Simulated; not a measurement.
Geometry optimisation, DFT PBE, scalar-relativistic, plane waves, PAW.

The input (input.yaml):

```yaml
accuracy: low
crystal:
  lattice:
    - [-3.2494, -5.628126, 0.0]
    - [4.8741, -2.814063, 0.0]
    - [0.0, 0.0, 5.2038]
  atoms:
    - { symbol: Zn, position: [0.5, 0.3333333, 0.0] }
    - { symbol: Zn, position: [0.5, 0.6666667, 0.5] }
    - { symbol: O, position: [0.5, 0.3333333, 0.3821] }
    - { symbol: O, position: [0.5, 0.6666667, 0.8821] }
    - { symbol: Zn, position: [0.25, 0.8333333, 0.0] }
    - { symbol: Zn, position: [0.25, 0.1666667, 0.5] }
    - { symbol: O, position: [0.25, 0.8333333, 0.3821] }
    - { symbol: O, position: [0.25, 0.1666667, 0.8821] }
    - { symbol: Zn, position: [0.0, 0.3333333, 0.0] }
    - { symbol: Zn, position: [0.0, 0.6666667, 0.5] }
    - { symbol: O, position: [0.0, 0.3333333, 0.3821] }
    - { symbol: O, position: [0.0, 0.6666667, 0.8821] }
    - { symbol: Zn, position: [0.75, 0.8333333, 0.0] }
    - { symbol: Zn, position: [0.75, 0.1666667, 0.5] }
    - { symbol: O, position: [0.75, 0.8333333, 0.3821] }
    - { symbol: O, position: [0.75, 0.1666667, 0.8821] }
    - { symbol: Ti, position: [0.7527977, 0.4840522, 0.1821221] }
basis:
  ecutwfc: 420.0
kpoints:
  mp_grid: { grid: [2, 2, 2] }
hamiltonian:
  xc: pbe
  pseudopotentials: { kind: paw, paw: { folder: soft_1 } }
scf:
  occupations: { method: fermi_dirac, width: 0.05 }
  lower_state_search: "off"
relax:
  f_tol: 0.08
  max_steps: 25
  adjacent_minimum: "off"
output:
  write_density: true
  write_potential: true
  elf: true
  volumetric_format: npy
```

Run as:

```bash
$ dft run input.yaml --threads 1 --pin off --max-ram 3072MiB --backend cpu --events-out ev --progress --plain --runs-dir out
```

Problem. Where does it end, and by what steps?

Solution. It did not converge within its limit. Limits of this set-up: coarse k mesh, a small cell, in which the defect meets its images, low accuracy level. After 24 steps the energy has fallen by 7.047 eV; O8 moved furthest, 1.25 Å. Parted: Zn2–O3 (1.97 → 2.86 Å), O4–Zn13 (1.97 → 2.55 Å), Zn6–O11 (1.97 → 2.55 Å), O12–Ti17 (2.46 → 3.16 Å). Joined: Zn1–Zn2 (3.21 → 2.84 Å), Zn1–Zn5 (3.25 → 2.60 Å), Zn1–Zn6 (3.21 → 2.84 Å), Zn1–Zn9 (3.25 → 2.58 Å), Zn2–Zn5 (3.21 → 2.71 Å), Zn2–Zn13 (3.21 → 2.47 Å).

```json
{"step": "0", "energy less start (eV)": "0.0000", "largest force component (eV/Å)": "6.276", "accepted": "yes"}
{"step": "1", "energy less start (eV)": "-2.5526", "largest force component (eV/Å)": "2.732", "accepted": "yes"}
{"step": "2", "energy less start (eV)": "-3.9778", "largest force component (eV/Å)": "1.001", "accepted": "yes"}
{"step": "3", "energy less start (eV)": "-5.1348", "largest force component (eV/Å)": "0.879", "accepted": "yes"}
{"step": "4", "energy less start (eV)": "-5.3959", "largest force component (eV/Å)": "1.229", "accepted": "yes"}
{"step": "5", "energy less start (eV)": "-5.7842", "largest force component (eV/Å)": "0.472", "accepted": "yes"}
{"step": "6", "energy less start (eV)": "-5.8232", "largest force component (eV/Å)": "0.522", "accepted": "yes"}
{"step": "7", "energy less start (eV)": "-5.8966", "largest force component (eV/Å)": "0.318", "accepted": "yes"}
{"step": "8", "energy less start (eV)": "-6.2210", "largest force component (eV/Å)": "0.698", "accepted": "yes"}
{"step": "9", "energy less start (eV)": "-6.4802", "largest force component (eV/Å)": "0.746", "accepted": "yes"}
{"step": "10", "energy less start (eV)": "-6.5264", "largest force component (eV/Å)": "0.665", "accepted": "yes"}
{"step": "11", "energy less start (eV)": "-6.6591", "largest force component (eV/Å)": "0.341", "accepted": "yes"}
{"step": "12", "energy less start (eV)": "-6.6468", "largest force component (eV/Å)": "0.510", "accepted": "no"}
{"step": "13", "energy less start (eV)": "-6.6956", "largest force component (eV/Å)": "0.159", "accepted": "yes"}
{"step": "14", "energy less start (eV)": "-6.7055", "largest force component (eV/Å)": "0.145", "accepted": "yes"}
{"step": "15", "energy less start (eV)": "-6.7100", "largest force component (eV/Å)": "0.300", "accepted": "yes"}
{"step": "16", "energy less start (eV)": "-6.7471", "largest force component (eV/Å)": "0.190", "accepted": "yes"}
{"step": "17", "energy less start (eV)": "-6.8015", "largest force component (eV/Å)": "0.407", "accepted": "yes"}
{"step": "18", "energy less start (eV)": "-6.8501", "largest force component (eV/Å)": "0.303", "accepted": "yes"}
{"step": "19", "energy less start (eV)": "-6.8947", "largest force component (eV/Å)": "0.336", "accepted": "yes"}
{"step": "20", "energy less start (eV)": "-6.9209", "largest force component (eV/Å)": "0.225", "accepted": "yes"}
{"step": "21", "energy less start (eV)": "-6.9607", "largest force component (eV/Å)": "0.303", "accepted": "yes"}
{"step": "22", "energy less start (eV)": "-7.0023", "largest force component (eV/Å)": "0.485", "accepted": "yes"}
{"step": "23", "energy less start (eV)": "-7.0469", "largest force component (eV/Å)": "0.294", "accepted": "yes"}
{"step": "24", "energy less start (eV)": "-7.0443", "largest force component (eV/Å)": "0.343", "accepted": "no"}
```

```xyz
17
Lattice="-3.2494 -5.6281 0.0000 4.8741 -2.8141 0.0000 0.0000 0.0000 5.2038" Properties=species:S:1:pos:R:3
Zn -0.162 -3.080 -0.764
Zn 2.208 -5.329 3.219
O -0.144 -3.852 2.535
O 1.327 -4.417 4.899
Zn 3.247 -3.925 0.088
Zn -0.114 -1.927 1.834
O 2.817 -3.875 2.087
O 0.245 -1.118 3.633
Zn 1.490 -1.252 0.016
Zn 3.165 -2.097 2.738
O 2.117 -0.691 1.890
O 3.193 -2.053 4.696
Zn 1.769 -6.920 -0.149
Zn -2.088 -5.043 3.025
O 1.375 -6.431 1.681
O -1.216 -4.872 5.091
Ti 0.181 -4.999 1.151
```

Time of the run: 5.5 min on 1 thread of Arm Neoverse V2 (shared host), peak memory 0.51 GiB.
